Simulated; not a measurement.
# MoS2: stress in a strained cell

MoS2 is deformed so: zz strain of +2 %. What stress and forces result, by LAPW, PAW and all-electron datasets made for the crystal?

Program: an electronic-structure code. Level of theory: DFT PBE, scalar-relativistic. These are calculated values, not measurements.

**1. The system as given**

It takes space group R3m (No. 160, trigonal). The conventional cell has a = 3.163 Å, b = 3.163 Å, c = 18.370 Å, α = 90.00°, β = 90.00°, γ = 120.00°. Around Mo (site symmetry 3m) lie 6 S at 2.36 Å. Around S (site symmetry 3m) lie 3 Mo at 2.36 Å.

Structure file:

```cif
data_structure
_symmetry_space_group_name_H-M 'R3m:H'
_symmetry_Int_Tables_number 160
_cell_length_a 3.1630
_cell_length_b 3.1630
_cell_length_c 18.3700
_cell_angle_alpha 90.000
_cell_angle_beta 90.000
_cell_angle_gamma 120.000
_cell_volume 159.16
loop_
_atom_site_label
_atom_site_type_symbol
_atom_site_symmetry_multiplicity
_atom_site_Wyckoff_symbol
_atom_site_fract_x
_atom_site_fract_y
_atom_site_fract_z
_atom_site_occupancy
Mo1 Mo 3 a 0.00000 0.00000 0.00000 1
S1 S 3 a 0.66667 0.33333 0.08173 1
S2 S 3 a 0.33333 0.66667 0.25157 1
```

The file gives the conventional cell by its symmetry; the runs use the cell typed in the input.

Atoms are numbered in the order of the input: Mo1, S2, S3.

**2. After the deformation**

Space group R3m before, R3m after.

**3. All-electron LAPW**

Input file input.yaml:

```yaml
crystal:
  lattice:
    - [1.5815003568, 0.9130796567, 6.2457966]
    - [-1.5815003568, 0.9130796567, 6.2457966]
    - [0.0, -1.8261593134, 6.2457966]
  atoms:
    - { symbol: Mo, position: [0.0, 0.0, 0.0] }
    - { symbol: S, position: [0.7484, 0.7484, 0.7484] }
    - { symbol: S, position: [0.5849, 0.5849, 0.5849] }
kpoints:
  mp_grid: { grid: [13, 13, 13] }
  band_path:
    path:
      - [0.0, 0.0, 0.0]
      - [0.5, 0.5, 0.5]
      - [0.8190854483, 0.1809145517, 0.5]
      - [0.5, -0.1809145517, 0.1809145517]
      - [0.5, 0.0, 0.0]
      - [0.0, 0.0, 0.0]
      - [0.3404572758, -0.3404572758, 0.0]
      - [0.6595427242, 0.0, 0.3404572758]
      - [0.5, 0.0, 0.5]
    npoints: 5
scf:
  occupations: { method: fermi_dirac, width: 0.05 }
hamiltonian:
  xc: pbe
  pseudopotentials: { kind: all_electron, lapw: { basis_error: 0.0005 } }
output:
  forces: true
  stress: true
  eigenvalues: true
```

The run is started by

```console
$ dft run input.yaml --threads 1 --pin off --max-ram 4096MiB --backend cpu --events-out ev --progress --plain --runs-dir out
```

The log of the run:

```text
LAPW: plane waves up to 8.714 Å⁻¹, error target 5.0e-4 eV per atom; small_component_spin mean_spin; S in spheres of 1.064 Å, 14 of its electrons in bands, Dirac shells []; Mo in spheres of 1.320 Å, 30 of its electrons in bands, Dirac shells []
Engine: dft
Pseudopotentials: kind: all_electron
Pseudopotential: Mo, LAPW, valence charge 30, Koelling and Harmon's equation, gaussian nucleus
Pseudopotential: S, LAPW, valence charge 14, Koelling and Harmon's equation, gaussian nucleus
Functional definition: PBE
  parameter kappa = 0.804
  parameter beta = 0.06672455060314922
  exchange = pbe_x(kappa = kappa, mu = beta*pi^2/3)
  correlation = pbe_c(beta = beta)
Crystal: 3 atoms, lattice volume = 54.115 Å³
Basis set: ecut = 289.2896735431919 eV, 623 PW (Γ), FFT grids on a1−a3, a2−a3, a3, exchange–correlation at level 2
Bands: 35, of which v1, the nominal top of the filled ones, is band 29 counted from 1 (28 counted from 0)
Symmetry: 6 space group operations
Space group: R3m (ITA 160), of the structure as read, at distance tolerance 3.8e-5 Å
k-points: 231 of 2197 (time reversal used)
Non-local potential: Mo, projectors of the file, none
Non-local potential: S, projectors of the file, none
Initial density: superposition of atomic densities (chi_scale 0.1, normalization cell, long waves kept (reshape's long-wave potential 0.17 eV rms))
Initial wavefunctions: plane waves of lowest kinetic energy (no species holds an atomic orbital)
Functional: x = pbe(κ = 0.804, μ = 0.2195149727645171), c = pbe(β = 0.06672455060314922)
iter 1 solved again at ethr=5.35e-3 eV; its pass at ethr=1.00e-1 eV (dr2=3.10e0 eV) is discarded
SCF iter   1: F=—  HF=-131907.181350 eV  |F-HF|=—  |Δ(HF+E_count)|=         —  Δρ=6.53e-2  dr2=3.11e0  ethr=5.35e-3  ⟨swp⟩=2.0  Hψ=53902  notcnv=0
preconditioner: auto → Resta (q_TF=auto, 2.760 Å⁻¹)  ε∞=5.2  [insulator: Δε(μ)=0.906 eV  Ē_g=10.487 eV  σ=0.050 eV  W_gap=1.00  n_scr=22 (ndim 8)  ℏωp=21.4 eV  f_vac=0.123  D(μ)=0.00/eV (n_scr^D=0)  ε∞_Penn≈5.2]
SCF iter   2: F=—  HF=-131906.399987 eV  |F-HF|=—  |Δ(HF+E_count)|=   7.81e-1  Δρ=3.68e-2  dr2=2.85e0  ethr=5.35e-3  ⟨swp⟩=3.0  Hψ=24438  notcnv=0
iter 3 solved again at ethr=4.56e-4 eV; its pass at ethr=4.92e-3 eV (dr2=2.64e-1 eV) is discarded
SCF iter   3: F=—  HF=-131905.874290 eV  |F-HF|=—  |Δ(HF+E_count)|=   5.26e-1  Δρ=1.87e-2  dr2=2.64e-1  ethr=4.56e-4  ⟨swp⟩=2.0  Hψ=37997  notcnv=0
SCF iter   4: F=—  HF=-131905.814219 eV  |F-HF|=—  |Δ(HF+E_count)|=         —  Δρ=4.39e-3  dr2=3.43e-2  ethr=4.55e-4  ⟨swp⟩=3.0  Hψ=23362  notcnv=0
the basis was enlarged: its passes take 10.3 MiB over the memory plan, 1 of 1 planned eigensolver slots
SCF iter   5: F=—  HF=-131905.808604 eV  |F-HF|=—  |Δ(HF+E_count)|=   5.62e-3  Δρ=2.47e-3  dr2=7.18e-3  ethr=5.92e-5  ⟨swp⟩=2.0  Hψ=24017  notcnv=0
SCF iter   6: F=—  HF=-131905.807747 eV  |F-HF|=—  |Δ(HF+E_count)|=   8.57e-4  Δρ=9.89e-4  dr2=1.03e-3  ethr=1.24e-5  ⟨swp⟩=2.0  Hψ=22638  notcnv=0
SCF iter   7: F=—  HF=-131905.807714 eV  |F-HF|=—  |Δ(HF+E_count)|=   3.32e-5  Δρ=1.26e-4  dr2=2.86e-5  ethr=1.77e-6  ⟨swp⟩=2.4  Hψ=22779  notcnv=0
SCF iter   8: F=—  HF=-131905.807737 eV  |F-HF|=—  |Δ(HF+E_count)|=   2.36e-5  Δρ=9.01e-5  dr2=1.16e-5  ethr=4.94e-8  ⟨swp⟩=3.0  Hψ=23863  notcnv=0
SCF iter   9: F=—  HF=-131905.807739 eV  |F-HF|=—  |Δ(HF+E_count)|=   1.44e-6  Δρ=1.75e-5  dr2=2.98e-7  ethr=1.99e-8  ⟨swp⟩=3.0  Hψ=23366  notcnv=0
SCF iter  10: F=-131905.807739 eV  HF=-131905.807739 eV  |F-HF|=6.40e-10  |Δ(HF+E_count)|=   7.88e-8  Δρ=5.06e-6  dr2=1.93e-8  ethr=5.14e-10  ⟨swp⟩=3.0  Hψ=23830  notcnv=0
SCF 1 converged in 10 iterations: F = -131905.807739 eV  dr2 = 1.93e-8
NSCF: frozen V_eff on 41 k-points
SCF converged after 10 iterations
Free energy (F): -131905.807739 eV
Harris-Foulkes:  -131905.807739 eV  (|F-HF|=6.40e-10)
Internal energy: -131905.807738 eV  (E = F + TS)
E sigma→0 (E₀):  -131905.807739 eV
Entropy (-TS):   -0.000001 eV (-0.000 meV/atom)
Fermi energy:    12.501615 eV
--- Per-component energies (eV) ---
  E_band       = -6814.628673
  E_kinetic    = 136005.450701
  E_xc         = -4768.506883
  E_electrostatic = -263142.751556  (all electrons and nuclei)
  E_smearing   = -0.000001  (= −TS)
  E_closure    = 0.000000  (closes the sum)
  E_atoms      = -131884.088107  (free atoms, spherical and without spin; not in F)
  Σ components = -131905.807739   (vs F -131905.807739, Δ=0.00e0)
  Basis errors (estimates in eV, not in F): energy 2.4e-4 per atom: plane waves 2.2e-4 (1.2e-4 summed), levels above the bands 2.3e-63, relativity 2.1e-8, radial functions 2.2e-5, core shells 4.3e-7; eigenvalues (radial functions only) 4.5e-7; not estimated: angular momenta, meshes, grids; target (lapw.basis_error) 5.0e-4; muffin-tin radii S 1.064 Å, Mo 1.320 Å
--- Forces (eV/Å), atoms counted from 1 ---
  atom   1  Mo     0.00000000    -0.00000000    -0.00257986
  atom   2  S      0.00000000     0.00000000     0.66945505
  atom   3  S      0.00000000     0.00000000    -0.66691953
  max |Σ_I F_I| component: 4.43e-5 eV/Å
--- Stress (GPa, compression-positive) ---
        4.640403       0.000000       0.000000
        0.000000       4.640403      -0.000000
        0.000000      -0.000000       7.898147
  P = ⅓ Tr σ = 5.7263 GPa (57.263 kbar)
--- Band table (eV; the first three rows and the last of 231) ---
  k-point 0: bands = ["-364.2899", "-364.2718", "-364.2718", "-206.1708", "-206.1708", "-206.1590", "-206.1507", "-206.1507", "-193.8893", "-193.8860", "-138.6817", "-138.6817", "-138.6787", "-138.6787", "-138.6292", "-138.6252", "-49.4648", "-23.6258", "-23.4022", "-23.4022", "-3.0045", "-1.3167", "5.1571", "8.5781", "8.5781", "9.7294", "9.7294", "10.7348", "10.9920", "14.1436", "14.1436", "14.5616", "14.5616", "17.5538", "20.2300"]
  k-point 1: bands = ["-364.2899", "-364.2718", "-364.2718", "-206.1708", "-206.1708", "-206.1590", "-206.1507", "-206.1507", "-193.8893", "-193.8860", "-138.6816", "-138.6816", "-138.6787", "-138.6787", "-138.6292", "-138.6252", "-49.4624", "-23.6211", "-23.4261", "-23.4076", "-2.9123", "-1.2887", "5.2632", "8.3837", "8.6746", "9.3799", "9.5840", "10.8362", "11.0511", "14.0718", "14.2596", "14.3013", "14.4631", "17.9837", "20.3331"]
  k-point 2: bands = ["-364.2899", "-364.2718", "-364.2718", "-206.1708", "-206.1708", "-206.1590", "-206.1507", "-206.1507", "-193.8893", "-193.8860", "-138.6817", "-138.6816", "-138.6787", "-138.6787", "-138.6292", "-138.6252", "-49.4558", "-23.6079", "-23.4919", "-23.4225", "-2.6478", "-1.2081", "5.5433", "7.9209", "8.7324", "8.9480", "9.2314", "10.7934", "11.0202", "13.6922", "14.1448", "14.2084", "14.6880", "18.9366", "20.4645"]
  k-point 230: bands = ["-364.2899", "-364.2718", "-364.2718", "-206.1708", "-206.1708", "-206.1590", "-206.1507", "-206.1507", "-193.8893", "-193.8860", "-138.6817", "-138.6817", "-138.6787", "-138.6787", "-138.6292", "-138.6252", "-49.4624", "-23.6211", "-23.4261", "-23.4076", "-2.7220", "-1.6120", "6.0929", "8.3719", "8.4972", "8.6626", "9.6063", "9.8841", "11.9189", "14.0858", "14.3324", "14.3586", "14.4036", "18.0560", "20.9766"]
```

It took 2.8 min on 1 thread of Intel Xeon Platinum 8488C (Sapphire Rapids), shared host; peak memory 1 GiB.

This run gives: pressure 5.73 GPa; gap 0.92 eV, indirect from T to S0–S2; largest force 0.669 eV/Å.

**4. PAW on the default files**

Input file input.yaml:

```yaml
crystal:
  lattice:
    - [1.5815003568, 0.9130796567, 6.2457966]
    - [-1.5815003568, 0.9130796567, 6.2457966]
    - [0.0, -1.8261593134, 6.2457966]
  atoms:
    - { symbol: Mo, position: [0.0, 0.0, 0.0] }
    - { symbol: S, position: [0.7484, 0.7484, 0.7484] }
    - { symbol: S, position: [0.5849, 0.5849, 0.5849] }
kpoints:
  mp_grid: { grid: [13, 13, 13] }
scf:
  occupations: { method: fermi_dirac, width: 0.05 }
hamiltonian:
  xc: pbe
  pseudopotentials: { kind: paw }
output:
  forces: true
  stress: true
  eigenvalues: true
  efg: { contact_densities: true }
```

The run is started by

```console
$ dft run input.yaml --threads 1 --pin off --max-ram 4096MiB --backend cpu --events-out ev --progress --plain --runs-dir out
```

The log of the run:

```text
basis.fft_grid_basis auto: the FFT boxes are laid along the combinations [[1, 0, -1], [0, 1, -1], [0, 0, 1]] of the cell's own vectors, 3.163, 3.163 and 6.507 Å long. The dense box has 24×24×45 points. Along the cell's own vectors, as sized, it would have 45×45×45, 3.52 times as many. Of the 6 symmetry operations that the crystal satisfies within crystal.symmetry.tolerance (time reversal apart; of a slab, those that keep its plane) the dense box along the cell's own vectors carries 6, and the one as laid loses 4 of those. basis.fft_grid_basis: typed keeps the cell's own vectors: state it where this run's energies or levels are differenced outside the engine with another run's, or held beside a run that keeps those vectors.
Mo: output.efg is read without spin–orbit coupling, which moves field gradients at and beside such atoms by some per cent and up to a factor of two; PAW files take it under magnetization.noncollinear and magnetization.spin_orbit
[... 1 set-up line as earlier in the session ...]
Pseudopotentials: kind: paw
Pseudopotential: Mo, paw, valence charge 14, recommended cutoff 420 eV (normal)
Pseudopotential: S, paw, valence charge 6, recommended cutoff 420 eV (normal)
[... 5 set-up lines as earlier in the session ...]
Crystal: 3 atoms, lattice volume = 54.115 Å³
Basis set: ecut = 420 eV, 1029 PW (Γ), FFT grids on a1−a3, a2−a3, a3, exchange–correlation on 48×48×90 points (8 copies of the dense FFT grid, shifted against one another)
Bands: 17, of which v1, the nominal top of the filled ones, is band 13 counted from 1 (12 counted from 0)
[... 2 set-up lines as earlier in the session ...]
k-points: 231 of 2197 (time reversal used)
Non-local potential: Mo, projectors of the file, l = 0: 3, l = 1: 2, l = 2: 2, l = 3: 1
Non-local potential: S, projectors of the file, l = 0: 2, l = 1: 2, l = 2: 2
PAW form: soft (Blöchl's): semilocal exchange-correlation on the pseudo side does not see the compensation charge
PAW one-centre angular grid: Mo, 590 points (default); XC on 64 Gauss nodes
PAW one-centre angular grid: S, 110 points (default); XC on 64 Gauss nodes
Initial density: superposition of atomic densities (neutral atoms: chi_scale 0, normalization atom), corrected by the library's trained network
Initial wavefunctions: pseudopotential atomic-orbital guess
[... 1 set-up line as earlier in the session ...]
SCF iter   1: F=—  HF=-6762.750178 eV  |F-HF|=—  |Δ(HF+E_count)|=         —  Δρ=5.52e-3  dr2=3.86e-3  ethr=1.77e-3  ⟨swp⟩=6.0  Hψ=21915  notcnv=0
preconditioner: auto → none  [insulator: Δε(μ)=1.001 eV  Ē_g=8.256 eV  σ=0.050 eV  W_gap=1.00  n_scr=16 (ndim 8)  ℏωp=21.4 eV  f_vac=0.023  D(μ)=0.00/eV (n_scr^D=0)  ε∞_Penn≈7.7]
SCF iter   2: F=—  HF=-6762.754404 eV  |F-HF|=—  |Δ(HF+E_count)|=   4.23e-3  Δρ=2.94e-3  dr2=1.55e-3  ethr=1.48e-5  ⟨swp⟩=2.0  Hψ=7948  notcnv=0
SCF iter   3: F=—  HF=-6762.756817 eV  |F-HF|=—  |Δ(HF+E_count)|=   2.41e-3  Δρ=2.07e-3  dr2=5.18e-3  ethr=5.96e-6  ⟨swp⟩=2.2  Hψ=6154  notcnv=0  recentre
SCF iter   4: F=—  HF=-6762.756468 eV  |F-HF|=—  |Δ(HF+E_count)|=   3.49e-4  Δρ=4.30e-4  dr2=3.56e-4  ethr=5.96e-6  ⟨swp⟩=2.0  Hψ=5523  notcnv=0
SCF iter   5: F=—  HF=-6762.756426 eV  |F-HF|=—  |Δ(HF+E_count)|=   4.18e-5  Δρ=1.26e-4  dr2=1.85e-5  ethr=1.37e-6  ⟨swp⟩=2.0  Hψ=4992  notcnv=0
SCF iter   6: F=—  HF=-6762.756509 eV  |F-HF|=—  |Δ(HF+E_count)|=   8.34e-5  Δρ=6.13e-5  dr2=1.61e-6  ethr=7.10e-8  ⟨swp⟩=2.1  Hψ=5591  notcnv=0
SCF iter   7: F=—  HF=-6762.756510 eV  |F-HF|=—  |Δ(HF+E_count)|=   1.00e-6  Δρ=1.53e-5  dr2=2.68e-7  ethr=6.20e-9  ⟨swp⟩=2.0  Hψ=5998  notcnv=0
SCF iter   8: F=-6762.756511 eV  HF=-6762.756511 eV  |F-HF|=1.43e-8  |Δ(HF+E_count)|=   5.83e-8  Δρ=4.27e-6  dr2=5.05e-9  ethr=3.85e-10  ⟨swp⟩=5.9  Hψ=16837  notcnv=0
SCF 1 converged in 8 iterations: F = -6762.756511 eV  dr2 = 5.05e-9
SCF converged after 8 iterations
Free energy (F): -6762.756511 eV
Harris-Foulkes:  -6762.756511 eV  (|F-HF|=1.43e-8)
Internal energy: -6762.756510 eV  (E = F + TS)
E sigma→0 (E₀):  -6762.756510 eV
Entropy (-TS):   -0.000001 eV (-0.000 meV/atom)
Fermi energy:    11.197112 eV
--- Per-component energies (eV) ---
  E_band       = -161.806049
  E_kinetic    = 658.207623
  E_local      = -2070.708587  (includes V_loc(G=0)·N_el)
  E_nonlocal   = 199.342882
  E_hartree    = 805.467668
  E_xc         = -379.282310
  E_vxc        = -406.044273  (∫ρ·V_xc dr)
  E_paw        = -4401.694160  (= ΣΔE_a)
  E_vpaw       = -153.539218  (= ΣTr[D̂ρ^β])
  E_aug_tail   = 0.000035  (compensation charges beyond the density's cutoff)
  E_ewald      = -1574.089661
  E_smearing   = -0.000001  (= −TS)
  E_closure    = -0.000000  (closes the sum)
  Σ components = -6762.756511   (vs F -6762.756511, Δ=0.00e0)
--- Forces (eV/Å), atoms counted from 1 ---
  atom   1  Mo     0.00000000    -0.00000000    -0.00233449
  atom   2  S      0.00000000    -0.00000000     0.66820312
  atom   3  S      0.00000000     0.00000000    -0.66583884
  max |Σ_I F_I| component: 2.98e-5 eV/Å
--- Stress (GPa, compression-positive) ---
        4.620206       0.000000       0.000000
        0.000000       4.620206       0.000000
        0.000000       0.000000       7.881432
  P = ⅓ Tr σ = 5.7073 GPa (57.073 kbar)
--- PAW observables at the nuclei: V_zz in 10²¹ V/m², potentials from the cell's mean, atoms counted from 1 ---
  atom   1  Mo V_zz =    -8.257278   η = 0.0000   by run symmetry: allowed
            electrostatic potential = -6351.014025 V   contact ρ = 595255.777726 e/Å³
  atom   2  S  V_zz =    -5.943146   η = 0.0000   by run symmetry: allowed
            electrostatic potential = -1636.531510 V   contact ρ = 19771.050892 e/Å³
  atom   3  S  V_zz =    -5.831285   η = 0.0000   by run symmetry: allowed
            electrostatic potential = -1636.528813 V   contact ρ = 19771.085309 e/Å³
--- Band table (eV; the first three rows and the last of 231) ---
  k-point 0: bands = ["-50.7703", "-24.9335", "-24.7094", "-24.7094", "-4.3125", "-2.6229", "3.8539", "7.2707", "7.2707", "8.4233", "8.4233", "9.4314", "9.6870", "12.8390", "12.8390", "13.2561", "13.2561"]
  k-point 1: bands = ["-50.7679", "-24.9287", "-24.7333", "-24.7148", "-4.2203", "-2.5948", "3.9599", "7.0765", "7.3672", "8.0742", "8.2778", "9.5324", "9.7468", "12.7663", "12.9541", "12.9965", "13.1577"]
  k-point 2: bands = ["-50.7614", "-24.9156", "-24.7991", "-24.7297", "-3.9556", "-2.5143", "4.2399", "6.6143", "7.4270", "7.6408", "7.9251", "9.4898", "9.7169", "12.3866", "12.8377", "12.9032", "13.3830"]
  k-point 230: bands = ["-50.7679", "-24.9288", "-24.7333", "-24.7148", "-4.0305", "-2.9176", "4.7901", "7.0647", "7.1915", "7.3552", "8.3001", "8.5781", "10.6166", "12.7808", "13.0273", "13.0530", "13.0986"]
```

Run time: 14 s. Hardware: 1 thread of Intel Xeon Platinum 8488C (Sapphire Rapids), shared host; peak memory 0.58 GiB.

This run gives: pressure 5.71 GPa; gap on the k mesh 1.00 eV (an odd mesh misses the zone boundary); largest force 0.668 eV/Å; Vzz Mo1 -8.26 (η = 0.00), S2 -5.94 (η = 0.00), S3 -5.83 (η = 0.00) (10²¹ V/m²).

(Part 1 of 2 ends here.)
